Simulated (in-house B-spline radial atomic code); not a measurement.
**Pt²⁺: a fraction of an electron removed from 5d**

The exact energy is linear between whole electron numbers. How far does AM05 stray from that for Pt²⁺, with charge removed from 5d step by step?

Program: in-house B-spline radial atomic code version 1. Level of theory: non-relativistic AM05, spin-polarised, spherical fractional occupations, point nucleus, basis-set limit. These are calculated values, not measurements, unless marked.

## 1. Starting point

| Quantity | Value |
| --- | --- |
| element | platinum (Z = 78) |
| charge | +2 |
| electrons | 76 |
| configuration | [Xe] 4f14 5d8 |
| Hamiltonian | non-relativistic |
| nucleus | point |

The outer shells:

[Xe] 4f14 5d8
```
[Xe] core
4f [↑↓][↑↓][↑↓][↑↓][↑↓][↑↓][↑↓]
5d [↑↓][↑↓][↑↓][↑ ][↑ ]
```

Where spins are not typed, each open shell is filled with up spins first.

## 2. The start, at fraction 0

Settings, as recorded:

```ini
Z = 78
electrons = 76.0
configuration = [Xe] 4f14 5d8
hamiltonian = nr
method = am05
spin_polarised = True
```

From the run's result record (rounded, not every field):

```text
status: converged
scf [iteration, energy, orbital gradient]:
  - [1, -17323.4639478, 0.846]
  - [2, -17324.1026113, 0.272]
  - [3, -17325.6716793, 0.0595]
  - [4, -17325.7284761, 0.0212]
  - [5, -17325.7274613, 0.0139]
  - [6, -17325.7315861, 0.00668]
  - [7, -17325.7325646, 0.000144]
  - [8, -17325.7325651, 4.82e-05]
  - [9, -17325.7325652, 2.98e-06]
  - [10, -17325.7325652, 7.99e-08]
energy [hartree]: {"total": -17325.7325652, "kinetic": 17320.1697704, "nuclear": -41220.523517, "coulomb": 6900.63505827, "xc": -326.013876819}
orbitals [hartree, bohr; first row names the columns]:
  - ["name", "occ", "eps", "<r>", "<r^2>", "<1/r>", "r_max", "density_at_nucleus", "spin_orbit_zeta"]
  - ["1s up", 1.0, -2613.97, 0.019421, 0.00050395, 77.414, 0.012888, 148800.0, "-"]
  - ["1s down", 1.0, -2613.9699, 0.019421, 0.00050395, 77.415, 0.012888, 148800.0, "-"]
  - ["2s up", 1.0, -435.63188, 0.081846, 0.0078492, 18.208, 0.07009, 16433.0, "-"]
  - ["2s down", 1.0, -435.6263, 0.081846, 0.0078492, 18.208, 0.07009, 16433.0, "-"]
  - ["2p up", 3.0, -418.68468, 0.069164, 0.0057914, 18.248, 0.054353, "-", 33.82]
  - ["2p down", 3.0, -418.68025, 0.069164, 0.0057913, 18.248, 0.054353, "-", 33.82]
  - ["3s up", 1.0, -102.03163, 0.20687, 0.04874, 7.0416, 0.19178, 3661.6, "-"]
  - ["3s down", 1.0, -102.0288, 0.20687, 0.048738, 7.0417, 0.19178, 3661.7, "-"]
  - ["3p up", 3.0, -94.053931, 0.19713, 0.044898, 6.998, 0.18039, "-", 7.311]
  - ["3p down", 3.0, -94.051116, 0.19713, 0.044897, 6.998, 0.18039, "-", 7.3111]
  - ["3d up", 5.0, -79.148045, 0.17226, 0.034643, 6.9297, 0.14175, "-", 1.1732]
  - ["3d down", 5.0, -79.144032, 0.17226, 0.034643, 6.9297, 0.14175, "-", 1.1732]
  - ["4s up", 1.0, -21.870078, 0.45684, 0.2351, 3.0698, 0.42845, 903.48, "-"]
  - ["4s down", 1.0, -21.865278, 0.45682, 0.23506, 3.0698, 0.42846, 903.41, "-"]
  - ["4p up", 3.0, -18.452367, 0.46142, 0.24165, 2.9821, 0.42787, "-", 1.7103]
  - ["4p down", 3.0, -18.447234, 0.46138, 0.24159, 2.9822, 0.42788, "-", 1.7102]
  - ["4d up", 5.0, -12.172702, 0.47088, 0.25601, 2.7972, 0.42099, "-", 0.23904]
  - ["4d down", 5.0, -12.166512, 0.47077, 0.25586, 2.7976, 0.42101, "-", 0.23908]
  - ["5s up", 1.0, -3.712978, 1.0512, 1.2397, 1.2612, 0.95674, 172.65, "-"]
  - ["5s down", 1.0, -3.6719143, 1.0493, 1.2355, 1.2643, 0.95533, 173.75, "-"]
  - ["5p up", 3.0, -2.6445839, 1.145, 1.4819, 1.1482, 1.0173, "-", 0.28132]
  - ["5p down", 3.0, -2.6005285, 1.1431, 1.4775, 1.151, 1.0155, "-", 0.28326]
  - ["4f up", 7.0, -3.7892362, 0.50355, 0.30725, 2.436, 0.37879, "-", 0.03822]
  - ["4f down", 7.0, -3.7807247, 0.50281, 0.30611, 2.4381, 0.37876, "-", 0.038284]
  - ["5d up", 5.0, -1.0001231, 1.5252, 2.7133, 0.85368, 1.2334, "-", 0.022572]
  - ["5d down", 3.0, -0.95368189, 1.5338, 2.7536, 0.85133, 1.2311, "-", 0.022519]
sum_r [bohr^k]: {"-1": 528.4683, "1": 40.56356, "2": 42.71798}
density_at_nucleus [bohr^-3]: 339933.9
spin_density_at_nucleus [bohr^-3]: -1.26657
mass_velocity [hartree]: -3134.869
darwin [hartree]: 2217.888
```

Run time: 0.64 s. Hardware: 1 thread, shared host.

## 3. 0.11 electron removed from 5d

Settings, as recorded:

```ini
Z = 78
electrons = 75.89
configuration = [Xe] 4f14 5d7.89
hamiltonian = nr
method = am05
spin_polarised = True
```

Result record:

```text
status: converged
scf [iteration, energy, orbital gradient]:
  - [1, -17323.1647258, 0.846]
  - [2, -17323.8011176, 0.282]
  - [3, -17325.5616751, 0.0625]
  - [4, -17325.6208388, 0.021]
  - [5, -17325.6201658, 0.0133]
  - [6, -17325.6240149, 0.00665]
  - [7, -17325.6249549, 0.000208]
  - [8, -17325.6249561, 5.2e-05]
  - [9, -17325.6249562, 3.14e-06]
  - [10, -17325.6249562, 8.49e-08]
energy [hartree]: {"total": -17325.6249562, "kinetic": 17320.0659885, "nuclear": -41216.0817616, "coulomb": 6896.35356605, "xc": -325.962749189}
orbitals [hartree, bohr; first row names the columns]:
  - ["name", "occ", "eps", "<r>"]
  - ["1s up", 1.0, -2614.0271, 0.019421]
  - ["1s down", 1.0, -2614.0269, 0.019421]
  - ["2s up", 1.0, -435.68933, 0.081846]
  - ["2s down", 1.0, -435.68338, 0.081846]
  - ["2p up", 3.0, -418.74209, 0.069164]
  - ["2p down", 3.0, -418.73737, 0.069164]
  - ["3s up", 1.0, -102.08876, 0.20687]
  - ["3s down", 1.0, -102.08575, 0.20687]
  - ["3p up", 3.0, -94.111072, 0.19713]
  - ["3p down", 3.0, -94.108075, 0.19713]
  - ["3d up", 5.0, -79.205277, 0.17226]
  - ["3d down", 5.0, -79.201005, 0.17226]
  - ["4s up", 1.0, -21.927145, 0.45684]
  - ["4s down", 1.0, -21.922037, 0.45682]
  - ["4p up", 3.0, -18.509444, 0.46142]
  - ["4p down", 3.0, -18.503981, 0.46138]
  - ["4d up", 5.0, -12.229813, 0.47088]
  - ["4d down", 5.0, -12.223224, 0.47077]
  - ["5s up", 1.0, -3.7696854, 1.0508]
  - ["5s down", 1.0, -3.7259891, 1.0488]
  - ["5p up", 3.0, -2.7006499, 1.1441]
  - ["5p down", 3.0, -2.6537735, 1.1421]
  - ["4f up", 7.0, -3.8463571, 0.50355]
  - ["4f down", 7.0, -3.8372993, 0.50276]
  - ["5d up", 5.0, -1.0524132, 1.5173]
  - ["5d down", 2.89, -1.0029307, 1.5258]
sum_r [bohr^k]: {"-1": 528.4113, "1": 40.32543, "2": 42.14008}
energy_minus_base [hartree]: 0.107608983
```

It took 0.36 s on 1 thread, shared host.

energy_minus_base is the energy less that of the reference run.

## 4. 0.21 electron removed from 5d

Settings, as recorded:

```ini
Z = 78
electrons = 75.79
configuration = [Xe] 4f14 5d7.79
hamiltonian = nr
method = am05
spin_polarised = True
```

Result record:

```text
status: converged
scf [iteration, energy, orbital gradient]:
  - [1, -17322.8791734, 0.846]
  - [2, -17323.5271629, 0.291]
  - [3, -17325.456998, 0.0648]
  - [4, -17325.518247, 0.0209]
  - [5, -17325.5178848, 0.0126]
  - [6, -17325.5214964, 0.00661]
  - [7, -17325.522404, 0.000267]
  - [8, -17325.5224059, 5.4e-05]
  - [9, -17325.522406, 3.22e-06]
  - [10, -17325.522406, 9.09e-08]
energy [hartree]: {"total": -17325.522406, "kinetic": 17319.9669687, "nuclear": -41211.9947441, "coulomb": 6892.42101939, "xc": -325.91565011}
orbitals [hartree, bohr; first row names the columns]:
  - ["name", "occ", "eps", "<r>"]
  - ["1s up", 1.0, -2614.0796, 0.019421]
  - ["1s down", 1.0, -2614.0794, 0.019421]
  - ["2s up", 1.0, -435.74219, 0.081846]
  - ["2s down", 1.0, -435.73591, 0.081846]
  - ["2p up", 3.0, -418.79491, 0.069164]
  - ["2p down", 3.0, -418.78993, 0.069164]
  - ["3s up", 1.0, -102.14132, 0.20687]
  - ["3s down", 1.0, -102.13814, 0.20687]
  - ["3p up", 3.0, -94.163641, 0.19713]
  - ["3p down", 3.0, -94.160477, 0.19713]
  - ["3d up", 5.0, -79.257932, 0.17226]
  - ["3d down", 5.0, -79.253422, 0.17226]
  - ["4s up", 1.0, -21.979637, 0.45684]
  - ["4s down", 1.0, -21.974244, 0.45682]
  - ["4p up", 3.0, -18.561944, 0.46142]
  - ["4p down", 3.0, -18.556177, 0.46137]
  - ["4d up", 5.0, -12.282343, 0.47088]
  - ["4d down", 5.0, -12.275388, 0.47076]
  - ["5s up", 1.0, -3.8217828, 1.0504]
  - ["5s down", 1.0, -3.7756549, 1.0483]
  - ["5p up", 3.0, -2.7521424, 1.1433]
  - ["5p down", 3.0, -2.7026601, 1.1412]
  - ["4f up", 7.0, -3.8988938, 0.50354]
  - ["4f down", 7.0, -3.8893318, 0.50271]
  - ["5d up", 5.0, -1.1004367, 1.5103]
  - ["5d down", 2.79, -1.048141, 1.5188]
sum_r [bohr^k]: {"-1": 528.3589, "1": 40.11166, "2": 41.62832}
energy_minus_base [hartree]: 0.210159123
```

Wall time 0.3 s (1 thread, shared host).

## 5. 0.31 electron removed from 5d

Settings, as recorded:

```ini
Z = 78
electrons = 75.69
configuration = [Xe] 4f14 5d7.69
hamiltonian = nr
method = am05
spin_polarised = True
```

Result record:

```text
status: converged
scf [iteration, energy, orbital gradient]:
  - [1, -17322.5840005, 0.846]
  - [2, -17323.2547687, 0.3]
  - [3, -17325.3478135, 0.0668]
  - [4, -17325.4110961, 0.0207]
  - [5, -17325.4110413, 0.012]
  - [6, -17325.4144345, 0.00657]
  - [7, -17325.4153115, 0.000325]
  - [8, -17325.4153143, 5.55e-05]
  - [9, -17325.4153144, 3.24e-06]
  - [10, -17325.4153144, 9.78e-08]
energy [hartree]: {"total": -17325.4153144, "kinetic": 17319.8634557, "nuclear": -41207.8618595, "coulomb": 6888.45107052, "xc": -325.867981156}
orbitals [hartree, bohr; first row names the columns]:
  - ["name", "occ", "eps", "<r>"]
  - ["1s up", 1.0, -2614.1327, 0.019421]
  - ["1s down", 1.0, -2614.1325, 0.019421]
  - ["2s up", 1.0, -435.79565, 0.081846]
  - ["2s down", 1.0, -435.78903, 0.081846]
  - ["2p up", 3.0, -418.84834, 0.069164]
  - ["2p down", 3.0, -418.84309, 0.069164]
  - ["3s up", 1.0, -102.19447, 0.20687]
  - ["3s down", 1.0, -102.19111, 0.20687]
  - ["3p up", 3.0, -94.216792, 0.19713]
  - ["3p down", 3.0, -94.213458, 0.19712]
  - ["3d up", 5.0, -79.311174, 0.17226]
  - ["3d down", 5.0, -79.306421, 0.17226]
  - ["4s up", 1.0, -22.0327, 0.45684]
  - ["4s down", 1.0, -22.027018, 0.45682]
  - ["4p up", 3.0, -18.615016, 0.46142]
  - ["4p down", 3.0, -18.60894, 0.46137]
  - ["4d up", 5.0, -12.335445, 0.47089]
  - ["4d down", 5.0, -12.328117, 0.47075]
  - ["5s up", 1.0, -3.8743872, 1.05]
  - ["5s down", 1.0, -3.8257903, 1.0479]
  - ["5p up", 3.0, -2.8041213, 1.1425]
  - ["5p down", 3.0, -2.7519932, 1.1402]
  - ["4f up", 7.0, -3.9519985, 0.50354]
  - ["4f down", 7.0, -3.9419251, 0.50266]
  - ["5d up", 5.0, -1.148914, 1.5034]
  - ["5d down", 2.69, -1.0937582, 1.5119]
sum_r [bohr^k]: {"-1": 528.3059, "1": 39.90036, "2": 41.12878}
energy_minus_base [hartree]: 0.317250723
```

It took 0.34 s on 1 thread, shared host.

## 6. 0.45 electron removed from 5d

Settings, as recorded:

```ini
Z = 78
electrons = 75.55
configuration = [Xe] 4f14 5d7.55
hamiltonian = nr
method = am05
spin_polarised = True
```

Result record:

```text
status: converged
scf [iteration, energy, orbital gradient]:
  - [1, -17322.1618492, 0.846]
  - [2, -17322.8784079, 0.311]
  - [3, -17325.1873678, 0.0691]
  - [4, -17325.2533533, 0.0204]
  - [5, -17325.2537171, 0.0111]
  - [6, -17325.2568396, 0.00651]
  - [7, -17325.2576758, 0.0004]
  - [8, -17325.2576801, 5.72e-05]
  - [9, -17325.2576802, 3.21e-06]
  - [10, -17325.2576802, 1.08e-07]
energy [hartree]: {"total": -17325.2576802, "kinetic": 17319.7109118, "nuclear": -41202.0002528, "coulomb": 6882.83198386, "xc": -325.800323074}
orbitals [hartree, bohr; first row names the columns]:
  - ["name", "occ", "eps", "<r>"]
  - ["1s up", 1.0, -2614.208, 0.019421]
  - ["1s down", 1.0, -2614.2078, 0.019421]
  - ["2s up", 1.0, -435.87148, 0.081846]
  - ["2s down", 1.0, -435.86438, 0.081846]
  - ["2p up", 3.0, -418.92412, 0.069164]
  - ["2p down", 3.0, -418.91849, 0.069164]
  - ["3s up", 1.0, -102.26982, 0.20687]
  - ["3s down", 1.0, -102.26622, 0.20687]
  - ["3p up", 3.0, -94.292162, 0.19713]
  - ["3p down", 3.0, -94.288585, 0.19712]
  - ["3d up", 5.0, -79.386677, 0.17226]
  - ["3d down", 5.0, -79.381579, 0.17226]
  - ["4s up", 1.0, -22.107927, 0.45684]
  - ["4s down", 1.0, -22.101834, 0.45681]
  - ["4p up", 3.0, -18.690255, 0.46142]
  - ["4p down", 3.0, -18.683739, 0.46137]
  - ["4d up", 5.0, -12.410728, 0.47089]
  - ["4d down", 5.0, -12.402868, 0.47074]
  - ["5s up", 1.0, -3.9488637, 1.0495]
  - ["5s down", 1.0, -3.8967466, 1.0472]
  - ["5p up", 3.0, -2.8776885, 1.1412]
  - ["5p down", 3.0, -2.8217875, 1.1389]
  - ["4f up", 7.0, -4.0272788, 0.50352]
  - ["4f down", 7.0, -4.0164771, 0.50259]
  - ["5d up", 5.0, -1.2175269, 1.4941]
  - ["5d down", 2.55, -1.1582868, 1.5025]
sum_r [bohr^k]: {"-1": 528.2308, "1": 39.6085, "2": 40.44877}
energy_minus_base [hartree]: 0.474884932
```

Run time: 0.36 s. Hardware: 1 thread, shared host.

## 7. 0.5 electron removed from 5d

Settings, as recorded:

```ini
Z = 78
electrons = 75.5
configuration = [Xe] 4f14 5d7.5
hamiltonian = nr
method = am05
spin_polarised = True
```

Result record:

```text
status: converged
scf [iteration, energy, orbital gradient]:
  - [1, -17322.0088566, 0.846]
  - [2, -17322.745341, 0.315]
  - [3, -17325.1279048, 0.0697]
  - [4, -17325.1948126, 0.0203]
  - [5, -17325.1953231, 0.0108]
  - [6, -17325.1983585, 0.00648]
  - [7, -17325.1991806, 0.000426]
  - [8, -17325.1991855, 5.77e-05]
  - [9, -17325.1991856, 3.18e-06]
  - [10, -17325.1991856, 1.11e-07]
energy [hartree]: {"total": -17325.1991856, "kinetic": 17319.6542576, "nuclear": -41199.8857978, "coulomb": 6880.80826195, "xc": -325.775907353}
orbitals [hartree, bohr; first row names the columns]:
  - ["name", "occ", "eps", "<r>"]
  - ["1s up", 1.0, -2614.2352, 0.019421]
  - ["1s down", 1.0, -2614.235, 0.019421]
  - ["2s up", 1.0, -435.89883, 0.081846]
  - ["2s down", 1.0, -435.89156, 0.081846]
  - ["2p up", 3.0, -418.95146, 0.069164]
  - ["2p down", 3.0, -418.94569, 0.069164]
  - ["3s up", 1.0, -102.297, 0.20687]
  - ["3s down", 1.0, -102.29331, 0.20687]
  - ["3p up", 3.0, -94.319346, 0.19713]
  - ["3p down", 3.0, -94.315681, 0.19712]
  - ["3d up", 5.0, -79.41391, 0.17226]
  - ["3d down", 5.0, -79.408687, 0.17226]
  - ["4s up", 1.0, -22.135055, 0.45684]
  - ["4s down", 1.0, -22.128814, 0.45681]
  - ["4p up", 3.0, -18.717388, 0.46142]
  - ["4p down", 3.0, -18.710713, 0.46137]
  - ["4d up", 5.0, -12.437875, 0.47089]
  - ["4d down", 5.0, -12.429824, 0.47074]
  - ["5s up", 1.0, -3.9756922, 1.0493]
  - ["5s down", 1.0, -3.9222997, 1.0469]
  - ["5p up", 3.0, -2.904183, 1.1408]
  - ["5p down", 3.0, -2.8469147, 1.1384]
  - ["4f up", 7.0, -4.054424, 0.50352]
  - ["4f down", 7.0, -4.0433587, 0.50256]
  - ["5d up", 5.0, -1.242238, 1.4909]
  - ["5d down", 2.5, -1.1815161, 1.4992]
sum_r [bohr^k]: {"-1": 528.2037, "1": 39.50534, "2": 40.21112}
energy_minus_base [hartree]: 0.533379599
```

Run time: 0.41 s. Hardware: 1 thread, shared host.

## 8. 0.6 electron removed from 5d

Settings, as recorded:

```ini
Z = 78
electrons = 75.4
configuration = [Xe] 4f14 5d7.4
hamiltonian = nr
method = am05
spin_polarised = True
```

Result record:

```text
status: converged
scf [iteration, energy, orbital gradient]:
  - [1, -17321.6995096, 0.847]
  - [2, -17322.4809208, 0.323]
  - [3, -17325.0055398, 0.0711]
  - [4, -17325.0742234, 0.0202]
  - [5, -17325.0750242, 0.0102]
  - [6, -17325.0778992, 0.00643]
  - [7, -17325.078694, 0.000473]
  - [8, -17325.0786999, 5.85e-05]
  - [9, -17325.0787, 3.12e-06]
  - [10, -17325.0787, 1.18e-07]
energy [hartree]: {"total": -17325.0787, "kinetic": 17319.5374882, "nuclear": -41195.6242069, "coulomb": 6876.73470955, "xc": -325.726690846}
orbitals [hartree, bohr; first row names the columns]:
  - ["name", "occ", "eps", "<r>"]
  - ["1s up", 1.0, -2614.29, 0.019421]
  - ["1s down", 1.0, -2614.2898, 0.019421]
  - ["2s up", 1.0, -435.95397, 0.081846]
  - ["2s down", 1.0, -435.94635, 0.081846]
  - ["2p up", 3.0, -419.00657, 0.069164]
  - ["2p down", 3.0, -419.00052, 0.069164]
  - ["3s up", 1.0, -102.35177, 0.20687]
  - ["3s down", 1.0, -102.3479, 0.20687]
  - ["3p up", 3.0, -94.374127, 0.19713]
  - ["3p down", 3.0, -94.370285, 0.19712]
  - ["3d up", 5.0, -79.468793, 0.17225]
  - ["3d down", 5.0, -79.463317, 0.17226]
  - ["4s up", 1.0, -22.189717, 0.45684]
  - ["4s down", 1.0, -22.183174, 0.45681]
  - ["4p up", 3.0, -18.772057, 0.46142]
  - ["4p down", 3.0, -18.765061, 0.46136]
  - ["4d up", 5.0, -12.492575, 0.47089]
  - ["4d down", 5.0, -12.484136, 0.47073]
  - ["5s up", 1.0, -4.0297049, 1.0489]
  - ["5s down", 1.0, -3.9737318, 1.0464]
  - ["5p up", 3.0, -2.9575128, 1.1399]
  - ["5p down", 3.0, -2.8974783, 1.1373]
  - ["4f up", 7.0, -4.1091167, 0.50351]
  - ["4f down", 7.0, -4.0975187, 0.50251]
  - ["5d up", 5.0, -1.2919804, 1.4845]
  - ["5d down", 2.4, -1.2282578, 1.4927]
sum_r [bohr^k]: {"-1": 528.149, "1": 39.30067, "2": 39.74364}
energy_minus_base [hartree]: 0.653865164
```

Run time: 0.44 s. Hardware: 1 thread, shared host.

## 9. 0.64 electron removed from 5d

Settings, as recorded:

```ini
Z = 78
electrons = 75.36
configuration = [Xe] 4f14 5d7.36
hamiltonian = nr
method = am05
spin_polarised = True
```

Result record:

```text
status: converged
scf [iteration, energy, orbital gradient]:
  - [1, -17321.576372, 0.847]
  - [2, -17322.3762824, 0.326]
  - [3, -17324.9553342, 0.0716]
  - [4, -17325.0246747, 0.0201]
  - [5, -17325.0255882, 0.00999]
  - [6, -17325.0284034, 0.00641]
  - [7, -17325.0291874, 0.000491]
  - [8, -17325.0291938, 5.87e-05]
  - [9, -17325.0291939, 3.09e-06]
  - [10, -17325.0291939, 1.2e-07]
energy [hartree]: {"total": -17325.0291939, "kinetic": 17319.4894817, "nuclear": -41193.907491, "coulomb": 6875.09567908, "xc": -325.706863613}
orbitals [hartree, bohr; first row names the columns]:
  - ["name", "occ", "eps", "<r>"]
  - ["1s up", 1.0, -2614.312, 0.019421]
  - ["1s down", 1.0, -2614.3118, 0.019421]
  - ["2s up", 1.0, -435.97618, 0.081846]
  - ["2s down", 1.0, -435.96842, 0.081846]
  - ["2p up", 3.0, -419.02877, 0.069164]
  - ["2p down", 3.0, -419.02261, 0.069164]
  - ["3s up", 1.0, -102.37383, 0.20687]
  - ["3s down", 1.0, -102.36989, 0.20687]
  - ["3p up", 3.0, -94.396193, 0.19713]
  - ["3p down", 3.0, -94.392279, 0.19712]
  - ["3d up", 5.0, -79.4909, 0.17225]
  - ["3d down", 5.0, -79.485322, 0.17226]
  - ["4s up", 1.0, -22.211731, 0.45684]
  - ["4s down", 1.0, -22.205067, 0.45681]
  - ["4p up", 3.0, -18.794075, 0.46142]
  - ["4p down", 3.0, -18.786948, 0.46136]
  - ["4d up", 5.0, -12.514605, 0.47089]
  - ["4d down", 5.0, -12.506009, 0.47073]
  - ["5s up", 1.0, -4.0514409, 1.0487]
  - ["5s down", 1.0, -3.9944246, 1.0462]
  - ["5p up", 3.0, -2.9789703, 1.1396]
  - ["5p down", 3.0, -2.9178173, 1.1369]
  - ["4f up", 7.0, -4.1311423, 0.5035]
  - ["4f down", 7.0, -4.1193291, 0.50248]
  - ["5d up", 5.0, -1.3119954, 1.4819]
  - ["5d down", 2.36, -1.2470586, 1.4902]
sum_r [bohr^k]: {"-1": 528.127, "1": 39.2194, "2": 39.55948}
energy_minus_base [hartree]: 0.70337129
```

Run time: 0.28 s. Hardware: 1 thread, shared host.

(Part 1 of 2 ends here.)
